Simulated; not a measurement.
# C2H8NSi radical: a spread of methods and bases

Aim: run C2H8NSi radical under a spread of inputs, and see what each costs and gives.

The runs use an electronic-structure code, Gaussian basis; the settings change from run to run.

## (1) The molecule

An earlier PBE0-D4 in a triple-zeta def2 set relaxation fixed the geometry.

SMILES `CC[SiH]N`, 12 atoms, charge 0, spin multiplicity 2.

Atoms are counted from 1 here; the program's logs count them from 0.

Bond lengths: C1–C2 1.528 Å, C1–H5 1.092 Å, C1–H6 1.094 Å, C1–H7 1.093 Å, C2–Si3 1.884 Å, C2–H8 1.096 Å, C2–H9 1.095 Å, Si3–N4 1.731 Å, Si3–H10 1.498 Å, N4–H11 1.008 Å, N4–H12 1.008 Å. Angles: C2–C1–H5 111.2°, C2–C1–H6 111.5°, C2–C1–H7 111.2°, H5–C1–H6 108.0°, H5–C1–H7 107.2°, H6–C1–H7 107.6°, C1–C2–Si3 113.5°, C1–C2–H8 110.6°, C1–C2–H9 110.8°, Si3–C2–H8 108.2°, Si3–C2–H9 107.7°, H8–C2–H9 105.6°, C2–Si3–N4 108.8°, C2–Si3–H10 110.8°, N4–Si3–H10 105.2°, Si3–N4–H11 119.6°, Si3–N4–H12 119.2°, H11–N4–H12 110.4°.

## (2) r2SCAN50/def2-TZVPP

Options: charge -1, multiplicity 1, a point charge of -1.00 e beside it.

File in.yaml:

```yaml
crystal:
  periodic: [false, false, false]
  atoms:
    - {symbol: C, position_ang: [-0.683509, 1.362893, -0.004907]}
    - {symbol: C, position_ang: [-0.249531, 0.308097, 1.011342]}
    - {symbol: Si, position_ang: [1.058811, -0.875959, 0.352642]}
    - {symbol: N, position_ang: [0.414995, -1.714553, -1.017683]}
    - {symbol: H, position_ang: [-1.081088, 0.898623, -0.909767]}
    - {symbol: H, position_ang: [-1.456346, 2.019951, 0.404945]}
    - {symbol: H, position_ang: [0.158568, 1.990926, -0.306138]}
    - {symbol: H, position_ang: [-1.109734, -0.283413, 1.344948]}
    - {symbol: H, position_ang: [0.152893, 0.779417, 1.914325]}
    - {symbol: H, position_ang: [2.242997, -0.121651, -0.170004]}
    - {symbol: H, position_ang: [-0.419335, -2.271522, -0.914356]}
    - {symbol: H, position_ang: [1.048278, -2.148010, -1.671351]}
basis:
  gaussian: {orbitals: def2-TZVPP, point_charges: [{charge: -1.00, position_ang: [6.185, 0.402, 0.460]}]}
total_charge: -1
hamiltonian: {xc: {name: r2SCAN50}}
```

Run with:

```
dft run in.yaml --threads 4 --pin off --events-out ev --progress --plain --max-ram 10444MiB
```

What it wrote:

```text
Functional definition: r2SCAN50
  name "r2SCAN50"
  cite "Bursch, Neugebauer, Ehlert & Grimme, J. Chem. Phys. 156, 134105 (2022) doi:10.1063/5.0086040"
  cite "Furness, Kaplan, Ning, Perdew & Sun, J. Phys. Chem. Lett. 11, 8208 (2020) doi:10.1021/acs.jpclett.0c02405"
  cite "Furness, Kaplan, Ning, Perdew & Sun, J. Phys. Chem. Lett. 11, 9248 (2020) doi:10.1021/acs.jpclett.0c03077"
  parent r2scan
  parameter a = 0.5
  parameter k0 = 0.174
  parameter k1 = 0.065
  parameter a1 = 4.9479
  exchange = (1 - a)*r2scan_x(k0 = k0, k1 = k1, a1 = a1) + a*exact_x
  correlation = r2scan_c
1393 factors; their error is unknown
mean field evaluation 1: about -11563.0758 eV, gradient 4.1e1 eV
mean field evaluation 2: about -11563.6051 eV, gradient 3.8e1 eV
mean field evaluation 4: about -11566.7964 eV, gradient 1.1e0 eV
mean field evaluation 8: about -11566.8563 eV, gradient 6.2e-2 eV
mean field evaluation 16: about -11566.8563 eV, gradient 4.7e-5 eV
mean field -11566.85632684 eV, -425.0741297147 hartree, gradient 4.7e-5 eV, S^2 0.000000; 0 other end points of the search recorded, 0 dependent functions left out
reference -11566.85633439 eV, -425.0741299922 hartree; 21, 21 occupied and 226, 226 virtual orbitals, 1393 factors
Total energy: -11566.85633439 eV, -425.0741299922 hartree
```

It took 2.3 s on 4 threads of Intel Xeon Platinum 8488C, shared host; peak memory 0.49 GiB.

## (3) B3LYP5/def2-mTZVP

This run has charge +1, multiplicity 1, unrestricted orbitals, atoms shaken by 0.08 Å.

File in.yaml:

```yaml
crystal:
  periodic: [false, false, false]
  atoms:
    - {symbol: C, position_ang: [-0.687004, 1.302644, 0.005843]}
    - {symbol: C, position_ang: [-0.221262, 0.261292, 0.913503]}
    - {symbol: Si, position_ang: [0.941194, -0.859068, 0.435754]}
    - {symbol: N, position_ang: [0.400209, -1.609016, -1.090792]}
    - {symbol: H, position_ang: [-1.114690, 0.895770, -0.814980]}
    - {symbol: H, position_ang: [-1.374399, 2.049294, 0.399951]}
    - {symbol: H, position_ang: [0.185512, 2.086834, -0.270765]}
    - {symbol: H, position_ang: [-1.039760, -0.190887, 1.367702]}
    - {symbol: H, position_ang: [-0.055865, 0.664770, 1.862113]}
    - {symbol: H, position_ang: [2.154218, -0.055465, -0.178807]}
    - {symbol: H, position_ang: [-0.374714, -2.125602, -0.972482]}
    - {symbol: H, position_ang: [0.994110, -2.373177, -1.613998]}
basis:
  gaussian: {orbitals: def2-mTZVP}
total_charge: 1
magnetization: {spin_polarized: true, initial_magnetization: 0}
hamiltonian: {xc: {name: B3LYP5}}
output: {forces: true}
```

Launched as before.

What it wrote, shortened:

```text
Functional definition: B3LYP5
  name "B3LYP5"
  cite "Stephens, Devlin, Chabalowski & Frisch, J. Phys. Chem. 98, 11623 (1994) doi:10.1021/j100096a001"
  cite "Becke, Phys. Rev. A 38, 3098 (1988) doi:10.1103/PhysRevA.38.3098"
  cite "Lee, Yang & Parr, Phys. Rev. B 37, 785 (1988) doi:10.1103/PhysRevB.37.785"
  cite "Vosko, Wilk & Nusair, Can. J. Phys. 58, 1200 (1980) doi:10.1139/p80-159"
[...]
979 factors; integrals over basis functions are off by at most 1.1e-3 eV
[...]
mean field -11560.03126117 eV, -424.8233131772 hartree, gradient 3.0e-5 eV, S^2 0.000000; 1 other end points of the search recorded, 0 dependent functions left out
[...]
reference -11560.03152361 eV, -424.8233228220 hartree; 20, 20 occupied and 83, 83 virtual orbitals, 979 factors
Total energy: -11560.03152361 eV, -424.8233228220 hartree
[...]
Atom 2 at     0.941194    -0.859068     0.435754 Å, force     3.608806    -0.308911    -6.298675 eV/Å
Atom 3 at     0.400209    -1.609016    -1.090792 Å, force     5.367752    -1.092461     0.988431 eV/Å
Atom 4 at    -1.114690     0.895770    -0.814980 Å, force    -1.098532    -0.907493    -2.939683 eV/Å
Atom 5 at    -1.374399     2.049294     0.399951 Å, force    -0.389161    -0.555957     0.831639 eV/Å
Atom 6 at     0.185512     2.086834    -0.270765 Å, force    -1.574074    -2.066878     0.006626 eV/Å
Atom 7 at    -1.039760    -0.190887     1.367702 Å, force    -2.439169    -1.830009    -0.102162 eV/Å
Atom 8 at    -0.055865     0.664770     1.862113 Å, force     1.804911     1.417795     1.671643 eV/Å
Atom 9 at     2.154218    -0.055465    -0.178807 Å, force    -0.167284    -1.222877     1.269247 eV/Å
Atom 10 at    -0.374714    -2.125602    -0.972482 Å, force    -4.675591    -1.849430     0.274576 eV/Å
Atom 11 at     0.994110    -2.373177    -1.613998 Å, force    -0.542761     2.391701     0.952910 eV/Å
Dipole moment:     0.168144    -0.706343     0.304490 e Å
```

It took 1.7 s on 4 threads of Intel Xeon Platinum 8488C, shared host; peak memory 0.27 GiB.

Largest force 7.266 eV/Å, ⟨S²⟩ 0.000.

## (4) PBEsol/def2-mTZVP

File in.yaml:

```yaml
crystal:
  periodic: [false, false, false]
  atoms:
    - {symbol: C, position_ang: [-0.683509, 1.362893, -0.004907]}
    - {symbol: C, position_ang: [-0.249531, 0.308097, 1.011342]}
    - {symbol: Si, position_ang: [1.058811, -0.875959, 0.352642]}
    - {symbol: N, position_ang: [0.414995, -1.714553, -1.017683]}
    - {symbol: H, position_ang: [-1.081088, 0.898623, -0.909767]}
    - {symbol: H, position_ang: [-1.456346, 2.019951, 0.404945]}
    - {symbol: H, position_ang: [0.158568, 1.990926, -0.306138]}
    - {symbol: H, position_ang: [-1.109734, -0.283413, 1.344948]}
    - {symbol: H, position_ang: [0.152893, 0.779417, 1.914325]}
    - {symbol: H, position_ang: [2.242997, -0.121651, -0.170004]}
    - {symbol: H, position_ang: [-0.419335, -2.271522, -0.914356]}
    - {symbol: H, position_ang: [1.048278, -2.148010, -1.671351]}
basis:
  gaussian: {orbitals: def2-mTZVP}
magnetization: {spin_polarized: true, initial_magnetization: 1}
hamiltonian: {xc: {name: PBEsol}}
```

The command is unchanged.

What it wrote:

```text
Functional definition: PBEsol
  name "PBEsol"
  cite "Perdew et al., Phys. Rev. Lett. 100, 136406 (2008) doi:10.1103/PhysRevLett.100.136406"
  cite "Perdew, Burke & Ernzerhof, Phys. Rev. Lett. 77, 3865 (1996) doi:10.1103/PhysRevLett.77.3865"
  parent pbesol
  exchange = pbesol_x
  correlation = pbesol_c
1072 factors; their error is unknown
mean field evaluation 1: about -11513.3071 eV, gradient 6.9e1 eV
mean field evaluation 2: about -11446.6538 eV, gradient 1.2e2 eV
mean field evaluation 4: about -11532.2906 eV, gradient 1.6e1 eV
mean field evaluation 8: about -11533.5001 eV, gradient 3.4e-1 eV
mean field evaluation 16: about -11533.4480 eV, gradient 2.2e-4 eV
mean field -11533.44804711 eV, -423.8463980796 hartree, gradient 4.0e-5 eV, S^2 0.751353; 0 other end points of the search recorded, 0 dependent functions left out
reference -11533.44809248 eV, -423.8463997469 hartree; 21, 20 occupied and 82, 83 virtual orbitals, 1072 factors
Total energy: -11533.44809248 eV, -423.8463997469 hartree
```

Wall time 1 s (4 threads of Intel Xeon Platinum 8488C, shared host).

⟨S²⟩ 0.751.

## (5) wB97M-V/cc-pVTZ

in.yaml, as its differences from that of step 4:

```diff
@@ -16,4 +16,5 @@
 basis:
-  gaussian: {orbitals: def2-mTZVP}
+  gaussian: {orbitals: cc-pVTZ}
 magnetization: {spin_polarized: true, initial_magnetization: 1}
-hamiltonian: {xc: {name: PBEsol}}
+hamiltonian: {xc: {name: wB97M-V}}
+output: {forces: true}
```

Launched as before.

What it wrote:

```text
Functional definition: wB97M-V
  name "wB97M-V"
  cite "Mardirossian & Head-Gordon, J. Chem. Phys. 144, 214110 (2016) doi:10.1063/1.4952647"
  cite "Becke, J. Chem. Phys. 107, 8554 (1997) doi:10.1063/1.475007"
  cite "Vydrov & Van Voorhis, J. Chem. Phys. 133, 244103 (2010) doi:10.1063/1.3521275"
  # Of w^i u^j: cxij and so on, Table III.
  parameter omega = 0.3/bohr
  parameter cx = 0.15
  parameter cx01 = 1.007
  parameter cx10 = 0.259
  parameter css00 = 0.443
  parameter css04 = -1.437
  parameter css10 = -4.535
  parameter css20 = -3.390
  parameter css43 = 4.278
  parameter cos00 = 1.000
  parameter cos10 = 1.358
  parameter cos20 = 2.924
  parameter cos21 = -8.812
  parameter cos60 = -1.390
  parameter cos61 = 9.142
  parameter b = 6.0
  parameter c = 0.01
  gx(w, u) = 1 - cx + cx01*u + cx10*w
  gss(w, u) = css00 + css04*u^4 + css10*w + css20*w^2 + css43*w^4*u^3
  gos(w, u) = cos00 + cos10*w + (cos20 + cos21*u)*w^2 + (cos60 + cos61*u)*w^6
  exchange = spin_sum(e_x_unif_sr(omega)*gx(b97_w, b97_u_x)) + cx*exact_x_sr(omega) + exact_x_lr(omega)
  correlation = spin_sum(e_c_pw_mod_same_spin*gss(b97_w, b97_u_same))
      + integral(e_c_pw_mod_opposite_spin*gos(b97_w_opposite, b97_u_opposite)) + vv10(b, c)
1267 factors; their error is unknown
325 factors; integrals over basis functions are off by at most 1.1e-5 eV
mean field evaluation 1: about -11563.3069 eV, gradient 4.2e1 eV
mean field evaluation 2: about -11564.2006 eV, gradient 4.0e1 eV
mean field evaluation 4: about -11570.6565 eV, gradient 1.7e0 eV
mean field evaluation 8: about -11570.6808 eV, gradient 1.1e-1 eV
mean field evaluation 16: about -11570.6775 eV, gradient 3.3e-3 eV
mean field -11570.67748640 eV, -425.2145547385 hartree, gradient 5.5e-5 eV, S^2 0.751626; 0 other end points of the search recorded, 0 dependent functions left out
the calculation of the forces begins
reference -11570.67753546 eV, -425.2145565414 hartree; 21, 20 occupied and 215, 216 virtual orbitals, 1267 factors
Total energy: -11570.67753546 eV, -425.2145565414 hartree
Atom 0 at    -0.683509     1.362893    -0.004907 Å, force    -0.082764     0.171260    -0.145245 eV/Å
Atom 1 at    -0.249531     0.308097     1.011342 Å, force    -0.051812    -0.048925     0.221972 eV/Å
Atom 2 at     1.058811    -0.875959     0.352642 Å, force     0.227764     0.024696     0.156570 eV/Å
Atom 3 at     0.414995    -1.714553    -1.017683 Å, force    -0.099540    -0.088849    -0.178048 eV/Å
Atom 4 at    -1.081088     0.898623    -0.909767 Å, force     0.035773     0.027036     0.071575 eV/Å
Atom 5 at    -1.456346     2.019951     0.404945 Å, force     0.067516    -0.054970    -0.043009 eV/Å
Atom 6 at     0.158568     1.990926    -0.306138 Å, force    -0.059704    -0.051279     0.025394 eV/Å
Atom 7 at    -1.109734    -0.283413     1.344948 Å, force     0.064454     0.053737    -0.031960 eV/Å
Atom 8 at     0.152893     0.779417     1.914325 Å, force    -0.042890    -0.030133    -0.079514 eV/Å
Atom 9 at     2.242997    -0.121651    -0.170004 Å, force    -0.056156    -0.007089     0.008125 eV/Å
Atom 10 at    -0.419335    -2.271522    -0.914356 Å, force     0.018481     0.000772    -0.010068 eV/Å
Atom 11 at     1.048278    -2.148010    -1.671351 Å, force    -0.021122     0.003742     0.004208 eV/Å
Dipole moment:    -0.170684    -0.174260    -0.091767 e Å
```

It took 8.5 s on 4 threads of Intel Xeon Platinum 8488C, shared host; peak memory 1 GiB.

Largest force 0.277 eV/Å, dipole 1.25 D, ⟨S²⟩ 0.752.

(Continued in part 2 of 2.)
